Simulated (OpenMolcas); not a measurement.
**Pt⁴⁺ among point charges: CASSCF and CASPT2 levels and susceptibility**

How does a field of 5 point charges split the states of Pt⁴⁺, and what χT follows?

The numbers are computed with OpenMolcas 26.06 (state-averaged CASSCF and CASPT2, spin-orbit coupling by RASSI with atomic mean-field integrals), except any that are marked as measured or tabulated.

## (1) Starting point

| Property | Result |
| --- | --- |
| Species | Pt⁴⁺ (platinum, Z = 78, 74 electrons) |
| Basis | ANO-RCC-VDZP [7s6p4d2f], 59 functions |
| Scalar Hamiltonian | DKH2, point nucleus |
| Inactive shells | 1s 2s 2p 3s 3p 3d 4s 4p 4d 4f 5s 5p |
| Active space | 6 electrons in 5 orbitals (5d) |
| Some configurations of this space | 5d⁶ |
| Orbitals | optimised for each spin and parity, averaged over all roots |

Outer shells as boxes (Hund's rule):

5d6
```
5d [↑↓][↑ ][↑ ][↑ ][↑ ]
```

The ion sits among 5 point charges of -2 e arranged as a trigonal bipyramid (D3h), 2.34 Å from the ion, with the axial distance 2.714 Å.

The work runs as a chain of OpenMolcas steps in one folder; each step below is one input file. Labels, J, g values, rates, χT and fits are worked out afterwards by a script from the matrices that RASSI stores.

## (2) One- and two-electron integrals

Input file a.inp:

```
&GATEWAY
Coord
1

Pt 0.0 0.0 0.0
Basis=ANO-RCC-VDZP
Group=NoSym
NoMove
AngMom=0.0 0.0 0.0
AMFI
XField
5 Angstrom 0
2.340000 0.000000 0.000000 -2.000000
-1.170000 2.026499 0.000000 -2.000000
-1.170000 -2.026499 0.000000 -2.000000
0.000000 0.000000 2.714400 -2.000000
0.000000 0.000000 -2.714400 -2.000000
&SEWARD
```

On the command line:

```bash
$ OMP_NUM_THREADS=1 MOLCAS_MEM=1689 MOLCAS_PROJECT=a pymolcas a.inp > a.log
```

The program printed:

```text
Basis set label: PT.ANO-RCC...7S6P4D2F.

      Electronic valence basis set:
      ------------------
      Associated Effective Charge  78.000000 au
      Associated Actual Charge     78.000000 au
      Nuclear Model: Point charge

      Shell  nPrim  nBasis  Cartesian Spherical Contaminant
         s      24       7        X
         p      21       6        X
         d      15       4                 X
         f      11       2                 X
                  Relativistic Douglas-Kroll-Hess integrals:
                    - DKH order of Hamiltonian: 2
                    - DKH order of Properties : 0
                  Atomic mean-field integrals
```

## (3) CASSCF: quintets, 5 roots

Input file a.inp:

```
&RASSCF
FileOrb=start.orb
Symmetry=1
Spin=5
nActEl=6 0 0
Inactive=34
Ras2=5
CIRoot=5 5 1
SDav=5
CIMx=300
Iter=120 100
PrWF=0.3
OrbListing=Nothing
MaxOrb=0
>>> COPY $Project.JobIph JOB001
```

start.orb holds the contracted functions of the basis, ordered by shell, or the orbitals of the step before.

The program printed, shortened:

```text
[...]
      Number of active orbitals                  5
[...]
      Spin quantum number                      2.0
[...]
      Active orbitals                            5
[...]
      Number of CSFs                             5
      Number of root(s) required                 5
[...]
      Convergence after  8 iterations
[...]
      Natural orbitals and occupation numbers for root  1
      sym 1:   1.000000   1.000000   1.000000   2.000000   1.000000
      Natural orbitals and occupation numbers for root  2
      sym 1:   2.000000   1.000000   1.000000   1.000000   1.000000
      Natural orbitals and occupation numbers for root  3
      sym 1:   1.000000   1.000000   1.000000   1.000000   2.000000
::    RASSCF root number  1 Total energy: -18400.91266961
::    RASSCF root number  2 Total energy: -18400.91266960
::    RASSCF root number  3 Total energy: -18400.90260746
::    RASSCF root number  4 Total energy: -18400.90260746
::    RASSCF root number  5 Total energy: -18400.90147129
```

## (4) Reference wave functions, triplets, 45 roots

Input file a.inp:

```
&RASSCF
FileOrb=start.orb
Symmetry=1
Spin=3
nActEl=6 0 0
Inactive=34
Ras2=5
CIRoot=45 45 1
SDav=45
CIMx=300
Iter=120 100
PrWF=0.3
OrbListing=Nothing
MaxOrb=0
>>> COPY $Project.JobIph JOB002
```

On the command line:

```bash
$ OMP_NUM_THREADS=1 MOLCAS_MEM=1689 MOLCAS_PROJECT=a pymolcas a.inp > a.log
```

The program printed, shortened:

```text
[...]
      Number of active orbitals                  5
[...]
      Spin quantum number                      1.0
[...]
      Active orbitals                            5
[...]
      Number of CSFs                            45
      Number of root(s) required                45
[...]
      Convergence after  7 iterations
[...]
      Natural orbitals and occupation numbers for root  1
      sym 1:   1.829000   1.063490   0.215019   1.063490   1.829000
      Natural orbitals and occupation numbers for root  2
      sym 1:   1.499952   1.002232   0.999943   0.997833   1.500040
      Natural orbitals and occupation numbers for root  3
      sym 1:   1.500040   0.997833   0.999943   1.002232   1.499952
::    RASSCF root number  1 Total energy: -18400.82854441
::    RASSCF root number  2 Total energy: -18400.82557796
::    RASSCF root number  3 Total energy: -18400.82557796
[...]
::    RASSCF root number 27 Total energy: -18400.79384074
::    RASSCF root number 28 Total energy: -18400.79384074
::    RASSCF root number 29 Total energy: -18400.79135641
::    RASSCF root number 30 Total energy: -18400.79135641
```

## (5) Reference wave functions, singlets, 50 roots

Input file a.inp:

```
&RASSCF
FileOrb=start.orb
Symmetry=1
Spin=1
nActEl=6 0 0
Inactive=34
Ras2=5
CIRoot=50 50 1
SDav=50
CIMx=300
Iter=120 100
PrWF=0.3
OrbListing=Nothing
MaxOrb=0
>>> COPY $Project.JobIph JOB003
```

The program printed, shortened:

```text
[...]
      Number of active orbitals                  5
[...]
      Spin quantum number                      0.0
[...]
      Active orbitals                            5
[...]
      Number of CSFs                            50
      Number of root(s) required                50
[...]
      Convergence after  7 iterations
[...]
      Natural orbitals and occupation numbers for root  1
      sym 1:   1.000309   1.000316   0.182071   1.908017   1.909287
      Natural orbitals and occupation numbers for root  2
      sym 1:   1.000321   1.000305   0.182071   1.909287   1.908017
      Natural orbitals and occupation numbers for root  3
      sym 1:   1.000415   0.999589   1.000004   1.499994   1.499997
::    RASSCF root number  1 Total energy: -18400.78806800
::    RASSCF root number  2 Total energy: -18400.78806800
::    RASSCF root number  3 Total energy: -18400.78173626
[...]
::    RASSCF root number 27 Total energy: -18400.73793107
::    RASSCF root number 28 Total energy: -18400.72729006
::    RASSCF root number 29 Total energy: -18400.71346866
::    RASSCF root number 30 Total energy: -18400.71341359
```

## (6) State interaction with spin-orbit coupling

Input file a.inp:

```
&RASSI
NrOfJobIphs=3 5 45 50
1 2 3 4 5
1 2 3 4 5 6 7 8 9 10 11 12 13 14 15 16 17 18 19 20 21 22 23 24 25 26 27
28 29 30 31 32 33 34 35 36 37 38 39 40 41 42 43 44 45
1 2 3 4 5 6 7 8 9 10 11 12 13 14 15 16 17 18 19 20 21 22 23 24 25 26 27
28 29 30 31 32 33 34 35 36 37 38 39 40 41 42 43 44 45 46 47 48 49 50
IphNames
JOB001
JOB002
JOB003
EJob
SpinOrbit
DIPRint=1.0
SOCoupling=1000.0
Subsets=2
Property=9
'ANGMOM' 1 'ANGMOM' 2 'ANGMOM' 3 'MLTPL  1' 1 'MLTPL  1' 2 'MLTPL  1' 3
'AMFI' 1 'AMFI' 2 'AMFI' 3
SOProperty=3
'ANGMOM' 1 'ANGMOM' 2 'ANGMOM' 3
```

The program printed, shortened:

```text
SPIN-FREE ENERGIES:
  (Shifted by EMIN (a.u.) =     -18400.9126696061)
 SF State       Relative EMIN(au)   Rel lowest level(eV)    D:o, cm**(-1)      L_eff
     1             0.0000000000        0.0000000000              0.0000         2.0
     2             0.0000000019        0.0000000509              0.0004         2.0
     3             0.0100621441        0.2738048893           2208.3854         2.0
     4             0.0100621486        0.2738050123           2208.3864         2.0
     5             0.0111983173        0.3047217386           2457.7466         2.0
     6             0.0841251951        2.2891631776          18463.3462         4.4
     7             0.0870916473        2.3698844543          19114.4072         5.0
     8             0.0870916473        2.3698844543          19114.4072         5.0
     9             0.0891937956        2.4270868241          19575.7754         4.9
    10             0.0891937962        2.4270868400          19575.7755         4.9
[...]
Eigenvalues of complex Hamiltonian:
   -----------------------------------
  (Shifted by EMIN (a.u.) =     -18400.9126696061)
 SO State       Relative EMIN(au)   Rel lowest level(eV)    D:o, cm**(-1)     J-value
     1            -0.0453551724        0.0000000000              0.0000         3.5
     2            -0.0453551723        0.0000000028              0.0000         3.5
     3            -0.0452582072        0.0026385583             21.2814         4.0
     4            -0.0451919372        0.0044418548             35.8260         3.9
     5            -0.0451919356        0.0044418982             35.8263         3.9
     6            -0.0443013206        0.0286767695            231.2937         2.8
     7            -0.0442988760        0.0287432884            231.8303         2.8
     8            -0.0406979162        0.1267303977           1022.1496         1.6
     9            -0.0406979162        0.1267303977           1022.1496         1.6
    10            -0.0141456849        0.8492534186           6849.6908         2.1
    11            -0.0141456849        0.8492534176           6849.6908         2.1
[...]
```

Time for these steps: 23 s (1 thread of Arm Neoverse V2, shared host).

Spin-free states, with their symmetry labels:

```tsv
state	degeneracy	E (cm-1)	free-ion L (%)
5E	2	0	D (100)
5E	2	2208	D (100)
5A1	1	2458	D (100)
3A2	1	18463	H (73)
3E	2	19114	H (100)
3E	2	19576	H (93)
3E	2	20323	H (87)
3A2	1	20469	H (73)
3A1	1	20483	H (74)
3E	2	21400	H (100)
3E	2	21899	P (67)
3A2	1	22848	P (38)
3E	2	23268	F (54)
3A1	1	23488	G (55)
3A2	1	23491	G (53)
3E	2	23599	F (67)
3A2	1	24205	P (52)
3A2	1	24793	G (46)
3A1	1	24795	G (43)
3E	2	24979	G (67)
3A1	1	25986	G (100)
3E	2	26080	G (100)
3E	2	26625	G (67)
1E	2	27347	I (76)
```

With spin-orbit coupling:

```
E (cm-1)  Degeneracy  Label  2S+1                g
     0.0           2      E     5   0.00 0.00 5.78
    21.3           1     A1     5                 
    35.8           2      E     5   0.00 0.00 2.78
   231.3           1     A1     5                 
   231.8           1     A2     5                 
    1022           2      E     5  0.00 0.00 11.51
    6850           2      E     5   0.00 0.00 4.40
    7653           1     A2     5                 
    7736           2      E     5   0.00 0.00 5.60
    8342           1     A1     5                 
    8496           1     A1     5                 
    8498           1     A2     5                 
    9040           2      E     5   0.00 0.00 1.69
    9539           2      E     5   0.00 0.00 6.06
   12370           2      E     5   0.00 0.00 2.82
   12807           1     A1     5                 
   12974           1     A2     5                 
   18083           1     A1     3                 
   18645           2      E     3   0.00 0.00 1.82
   18835           2      E     3   0.00 0.00 8.48
   19664           2      E     3   0.00 0.00 3.91
   20444           1     A1     3                 
   20445           1     A2     3                 
   23392           2            3  0.00 0.00 13.71
```

The table of states holds 24 of 66 computed; the rest, higher up, is left out. Labels of spin-orbit levels are those of the rotation subgroup (D3 for D3h). Principal g values are given for doublets only; a zero marks a field direction without first-order Zeeman splitting.

Powder χT (cm³ K/mol): 1.25 at 2 K, 1.55 at 5 K, 2.09 at 10 K, 3.07 at 20 K, 4.20 at 50 K, 4.67 at 100 K, 4.85 at 150 K, 4.93 at 200 K, 4.98 at 250 K, 5.01 at 300 K.

(Part 1 of 2 ends here.)
